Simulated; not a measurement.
# C2H7MgN: one molecule under many settings, part 2 of 2

Gaussian basis; the settings change from run to run. The steps go on from the part before.

**7. revPBE0/pcseg-2**

Set apart from the defaults: atoms shaken by 0.15 Å, finite nuclei, D3(BJ) with three-body dispersion.

in.yaml

```yaml
crystal:
  periodic: [false, false, false]
  atoms:
    - {symbol: C, position_ang: [-1.193853, 1.259923, 0.760573]}
    - {symbol: C, position_ang: [-0.445358, -0.231488, 1.117934]}
    - {symbol: Mg, position_ang: [0.933274, -0.706817, -0.654820]}
    - {symbol: N, position_ang: [1.632505, -1.438228, -2.171717]}
    - {symbol: H, position_ang: [-1.963739, 1.124885, -0.305649]}
    - {symbol: H, position_ang: [-1.954840, 1.506924, 1.702519]}
    - {symbol: H, position_ang: [-0.862263, 2.026431, 0.387628]}
    - {symbol: H, position_ang: [-0.926215, -0.932510, 1.646084]}
    - {symbol: H, position_ang: [0.287585, 0.351712, 2.090723]}
    - {symbol: H, position_ang: [1.463246, -1.954636, -2.311094]}
    - {symbol: H, position_ang: [2.744536, -1.096195, -2.368161]}
basis:
  gaussian: {orbitals: pcseg-2, nuclear_model: gaussian}
hamiltonian: {xc: {name: revPBE0}, dispersion: d3bjatm}
```

Command:

```
dft run in.yaml --threads 4 --pin off --events-out ev --progress --plain --max-ram 10444MiB
```

Standard output:

```text
Functional definition: revPBE0
  name "revPBE0"
  cite "Zhang & Yang, Phys. Rev. Lett. 80, 890 (1998) doi:10.1103/PhysRevLett.80.890"
  cite "Adamo & Barone, J. Chem. Phys. 110, 6158 (1999) doi:10.1063/1.478522"
  cite "Perdew, Burke & Ernzerhof, Phys. Rev. Lett. 77, 3865 (1996) doi:10.1103/PhysRevLett.77.3865"
  parameter a = 0.25
  parameter kappa = 1.245
  parameter beta = 0.06672455060314922
  exchange = (1 - a)*pbe_x(kappa = kappa, mu = beta*pi^2/3) + a*exact_x
  correlation = pbe_c(beta = beta)
1053 factors; their error is unknown
mean field evaluation 1: about -9078.8812 eV, gradient 1.1e2 eV
mean field evaluation 2: about -9018.2029 eV, gradient 1.6e2 eV
mean field evaluation 4: about -9101.1353 eV, gradient 2.5e1 eV
mean field evaluation 8: about -9102.7032 eV, gradient 6.7e-2 eV
mean field evaluation 16: about -9102.7397 eV, gradient 6.1e-5 eV
mean field -9102.73965031 eV, -334.5195120902 hartree, gradient 6.1e-5 eV, S^2 0.000000; 0 other end points of the search recorded, 0 dependent functions left out
reference -9102.73970593 eV, -334.5195141345 hartree; 19, 19 occupied and 188, 188 virtual orbitals, 1053 factors
Total energy: -9103.12053966 eV, -334.5335095159 hartree
```

Run time: 1.4 s. Hardware: 4 threads of Arm Neoverse V2, shared host; peak memory 0.4 GiB.

**8. r2SCAN50/aug-pcseg-2**

in.yaml

```yaml
crystal:
  periodic: [false, false, false]
  atoms:
    - {symbol: C, position_ang: [-1.321611, 1.147925, 0.787864]}
    - {symbol: C, position_ang: [-0.356160, -0.002885, 1.079854]}
    - {symbol: Mg, position_ang: [0.809958, -0.686257, -0.522815]}
    - {symbol: N, position_ang: [1.866540, -1.308414, -1.965276]}
    - {symbol: H, position_ang: [-2.051493, 0.886154, 0.015500]}
    - {symbol: H, position_ang: [-1.896024, 1.450667, 1.672045]}
    - {symbol: H, position_ang: [-0.799866, 2.042099, 0.432849]}
    - {symbol: H, position_ang: [-0.915110, -0.859807, 1.477473]}
    - {symbol: H, position_ang: [0.324738, 0.285305, 1.891133]}
    - {symbol: H, position_ang: [1.625020, -2.041537, -2.615878]}
    - {symbol: H, position_ang: [2.779507, -0.970250, -2.232151]}
basis:
  gaussian: {orbitals: aug-pcseg-2}
hamiltonian: {xc: {name: r2SCAN50}}
```

Launched as before.

Standard output:

```text
Functional definition: r2SCAN50
  name "r2SCAN50"
  cite "Bursch, Neugebauer, Ehlert & Grimme, J. Chem. Phys. 156, 134105 (2022) doi:10.1063/5.0086040"
  cite "Furness, Kaplan, Ning, Perdew & Sun, J. Phys. Chem. Lett. 11, 8208 (2020) doi:10.1021/acs.jpclett.0c02405"
  cite "Furness, Kaplan, Ning, Perdew & Sun, J. Phys. Chem. Lett. 11, 9248 (2020) doi:10.1021/acs.jpclett.0c03077"
  parent r2scan
  parameter a = 0.5
  parameter k0 = 0.174
  parameter k1 = 0.065
  parameter a1 = 4.9479
  exchange = (1 - a)*r2scan_x(k0 = k0, k1 = k1, a1 = a1) + a*exact_x
  correlation = r2scan_c
1396 factors; their error is unknown
mean field evaluation 1: about -9108.3191 eV, gradient 7.4e1 eV
mean field evaluation 2: about -9105.9333 eV, gradient 7.7e1 eV
mean field evaluation 4: about -9120.1389 eV, gradient 3.5e0 eV
mean field evaluation 8: about -9120.1718 eV, gradient 1.6e-1 eV
mean field evaluation 16: about -9120.3033 eV, gradient 1.1e-4 eV
mean field -9120.30328945 eV, -335.1649639239 hartree, gradient 1.8e-5 eV, S^2 0.000000; 0 other end points of the search recorded, 0 dependent functions left out
reference -9120.30330512 eV, -335.1649644996 hartree; 19, 19 occupied and 308, 308 virtual orbitals, 1396 factors
Total energy: -9120.30330512 eV, -335.1649644996 hartree
```

Run time: 7.5 s. Hardware: 4 threads of Arm Neoverse V2, shared host; peak memory 0.71 GiB.

**9. CCSD/aug-cc-pVDZ**

This run has coordinates scaled by 1.12.

in.yaml

```yaml
crystal:
  periodic: [false, false, false]
  atoms:
    - {symbol: C, position_ang: [-1.480204, 1.285675, 0.882408]}
    - {symbol: C, position_ang: [-0.398899, -0.003231, 1.209437]}
    - {symbol: Mg, position_ang: [0.907152, -0.768607, -0.585553]}
    - {symbol: N, position_ang: [2.090525, -1.465423, -2.201109]}
    - {symbol: H, position_ang: [-2.297672, 0.992493, 0.017361]}
    - {symbol: H, position_ang: [-2.123547, 1.624747, 1.872690]}
    - {symbol: H, position_ang: [-0.895850, 2.287150, 0.484791]}
    - {symbol: H, position_ang: [-1.024923, -0.962984, 1.654770]}
    - {symbol: H, position_ang: [0.363707, 0.319541, 2.118069]}
    - {symbol: H, position_ang: [1.820023, -2.286521, -2.929783]}
    - {symbol: H, position_ang: [3.113048, -1.086680, -2.500009]}
basis:
  gaussian: {orbitals: aug-cc-pVDZ}
hamiltonian: {xc: {name: HF}}
correlation: {method: ccsd}
```

Same command.

Standard output:

```text
Functional definition: HF
  name "HF"
  cite "Fock, Z. Phys. 61, 126 (1930) doi:10.1007/BF01340294"
  parent pbe
  exchange = exact_x
  correlation = 0
1554 factors; integrals over basis functions are off by at most 1.0e-3 eV
mean field evaluation 1: about -9077.6495 eV, gradient 4.4e1 eV
mean field evaluation 2: about -9077.6794 eV, gradient 4.4e1 eV
mean field evaluation 4: about -9082.5832 eV, gradient 3.9e0 eV
mean field evaluation 8: about -9082.6517 eV, gradient 9.0e-4 eV
mean field evaluation 16: about -9082.6014 eV, gradient 2.6e-1 eV
mean field evaluation 32: about -9071.4207 eV, gradient 3.1e-1 eV
mean field -9082.65169348 eV, -333.7812932929 hartree, gradient 2.3e-6 eV, S^2 0.000000; 0 other end points of the search recorded, 0 dependent functions left out
4 core orbitals not correlated: weight in the atoms' cores, before any rotation towards them, 1.000 or more for the frozen orbitals, at most 0.000 for the correlated occupied ones
reference -9082.65169348 eV, -333.7812932929 hartree; 15, 15 occupied and 140, 140 virtual orbitals, 1554 factors
second order -15.31267145 eV of doubles, -0.00000000 eV of singles
cycle   1  -15.93024141 eV  change   -6.2e-1 eV  update   1.0e-1
cycle   2  -16.39405454 eV  change   -4.6e-1 eV  update   3.3e-2
cycle   3  -16.52838409 eV  change   -1.3e-1 eV  update   1.8e-2
cycle   4  -16.53148413 eV  change   -3.1e-3 eV  update   5.3e-3
cycle   5  -16.53185846 eV  change   -3.7e-4 eV  update   2.7e-3
cycle   6  -16.53214866 eV  change   -2.9e-4 eV  update   9.6e-4
cycle   7  -16.53155713 eV  change    5.9e-4 eV  update   4.1e-4
cycle   8  -16.53145738 eV  change    1.0e-4 eV  update   1.4e-4
cycle   9  -16.53145928 eV  change   -1.9e-6 eV  update   6.3e-5
cycle  10  -16.53144348 eV  change    1.6e-5 eV  update   2.1e-5
Total energy: -9099.18313696 eV, -334.3888126354 hartree
```

Wall time 14 s (4 threads of Arm Neoverse V2, shared host); peak memory 1.6 GiB.

T1 0.012.

**10. B3LYP5/STO-3G**

This run has multiplicity 3, high accuracy, the search for lower states set to light.

in.yaml

```yaml
crystal:
  periodic: [false, false, false]
  atoms:
    - {symbol: C, position_ang: [-1.321611, 1.147925, 0.787864]}
    - {symbol: C, position_ang: [-0.356160, -0.002885, 1.079854]}
    - {symbol: Mg, position_ang: [0.809958, -0.686257, -0.522815]}
    - {symbol: N, position_ang: [1.866540, -1.308414, -1.965276]}
    - {symbol: H, position_ang: [-2.051493, 0.886154, 0.015500]}
    - {symbol: H, position_ang: [-1.896024, 1.450667, 1.672045]}
    - {symbol: H, position_ang: [-0.799866, 2.042099, 0.432849]}
    - {symbol: H, position_ang: [-0.915110, -0.859807, 1.477473]}
    - {symbol: H, position_ang: [0.324738, 0.285305, 1.891133]}
    - {symbol: H, position_ang: [1.625020, -2.041537, -2.615878]}
    - {symbol: H, position_ang: [2.779507, -0.970250, -2.232151]}
basis:
  gaussian: {orbitals: STO-3G}
magnetization: {spin_polarized: true, initial_magnetization: 2}
hamiltonian: {xc: {name: B3LYP5}}
accuracy: high
scf: {lower_state_search: light}
output: {forces: true}
```

Launched as before.

Standard output:

```text
Functional definition: B3LYP5
  name "B3LYP5"
  cite "Stephens, Devlin, Chabalowski & Frisch, J. Phys. Chem. 98, 11623 (1994) doi:10.1021/j100096a001"
  cite "Becke, Phys. Rev. A 38, 3098 (1988) doi:10.1103/PhysRevA.38.3098"
  cite "Lee, Yang & Parr, Phys. Rev. B 37, 785 (1988) doi:10.1103/PhysRevB.37.785"
  cite "Vosko, Wilk & Nusair, Can. J. Phys. 58, 1200 (1980) doi:10.1139/p80-159"
  parameter a0 = 0.2
  parameter ax = 0.72
  parameter ac = 0.81
  exchange = (1 - a0 - ax)*slater_x + ax*b88_x + a0*exact_x
  correlation = (1 - ac)*vwn5_c + ac*lyp_c
587 factors; integrals over basis functions are off by at most 2.3e-8 eV
mean field evaluation 1: about -8994.1331 eV, gradient 2.1e1 eV
mean field evaluation 2: about -8979.7418 eV, gradient 5.5e1 eV
mean field evaluation 4: about -8997.8284 eV, gradient 8.5e0 eV
mean field evaluation 8: about -8997.8283 eV, gradient 8.5e0 eV
mean field evaluation 16: about -8998.7476 eV, gradient 1.2e-4 eV
mean field -8998.74764099 eV, -330.6978762360 hartree, gradient 1.8e-8 eV, S^2 2.002783; 1 other end points of the search recorded, 0 dependent functions left out
the calculation of the forces begins
reference -8998.74767904 eV, -330.6978776344 hartree; 20, 18 occupied and 11, 13 virtual orbitals, 587 factors
Total energy: -8998.74767904 eV, -330.6978776344 hartree
Atom 0 at    -1.321611     1.147925     0.787864 Å, force    -0.030398     0.023087     0.026959 eV/Å
Atom 1 at    -0.356160    -0.002885     1.079854 Å, force    -1.100505     0.577162     1.700168 eV/Å
Atom 2 at     0.809958    -0.686257    -0.522815 Å, force    -1.064844     0.569097     1.608710 eV/Å
Atom 3 at     1.866540    -1.308414    -1.965276 Å, force    -0.148046    -0.187045     0.968897 eV/Å
Atom 4 at    -2.051493     0.886154     0.015500 Å, force    -0.267053    -0.163301    -0.257139 eV/Å
Atom 5 at    -1.896024     1.450667     1.672045 Å, force    -0.313845     0.224767     0.318538 eV/Å
Atom 6 at    -0.799866     2.042099     0.432849 Å, force     0.245826     0.310325    -0.086159 eV/Å
Atom 7 at    -0.915110    -0.859807     1.477473 Å, force    -0.248590    -0.349713    -0.155572 eV/Å
Atom 8 at     0.324738     0.285305     1.891133 Å, force     0.386321     0.236570     0.056219 eV/Å
Atom 9 at     1.625020    -2.041537    -2.615878 Å, force    -0.663465    -2.414926    -2.732978 eV/Å
Atom 10 at     2.779507    -0.970250    -2.232151 Å, force     3.204598     1.173977    -1.447643 eV/Å
Dipole moment:     0.467243    -0.297543    -0.575956 e Å
```

Wall time 3.8 s (4 threads of Arm Neoverse V2, shared host); peak memory 0.4 GiB.

Largest force 3.707 eV/Å, dipole 3.84 D, ⟨S²⟩ 2.003.

**11. The runs in one table**

| level | charge | multiplicity | geometry | functions | energy (eV) | time |
| --- | --- | --- | --- | --- | --- | --- |
| PBE0-DH/aug-cc-pVTZ | 0 | 1 | shaken | 349 | -9116.273 | 15 s |
| r2SCAN50/def2-SVP | 0 | 1 | relaxed | 95 | -9114.161 | 7 s |
| LC-wPBE/def2-SVP | 0 | 1 | relaxed | 95 | -9114.016 | 0.9 s |
| r2SCAN0/x2c-TZVPPall | 0 | 1 | relaxed | 223 | -9130.850 | 15 s |
| B3LYP/pcseg-2 | 0 | 1 | relaxed | 207 | -9125.784 | 1.6 s |
| revPBE0/pcseg-2 | 0 | 1 | shaken | 207 | -9103.121 | 1.4 s |
| r2SCAN50/aug-pcseg-2 | 0 | 1 | relaxed | 327 | -9120.303 | 7.5 s |
| CCSD/aug-cc-pVDZ | 0 | 1 | scaled | 159 | -9099.183 | 14 s |
| B3LYP5/STO-3G | 0 | 3 | relaxed | 31 | -8998.748 | 3.8 s |

**12. Outcome**

What follows sums up all 2 parts.

```
                                         quantity                      value
                                             runs                          9
                                         quickest    LC-wPBE/def2-SVP, 0.9 s
                                          slowest  PBE0-DH/aug-cc-pVTZ, 15 s
spread of total energies, same state and geometry                    16.8 eV
                  dipole, same state and geometry             0.55 to 0.63 D
```

In words: PBE0-DH/aug-cc-pVTZ took 16 times as long as LC-wPBE/def2-SVP. The jobs differ in tasks and options as well as level. Total energies at one charge and spin differ by 17 eV between levels, so only differences within one level mean anything. Some of these runs are scalar-relativistic and others not, which shifts the totals of all-electron atoms past neon by eV; core potentials, where a basis has them, take the core out of the total altogether. At the PBE0-D4/def2-TZVP geometry and in the same state, runs without warnings or point charges leave forces up to 0.34 eV/Å (LC-wPBE/def2-SVP).
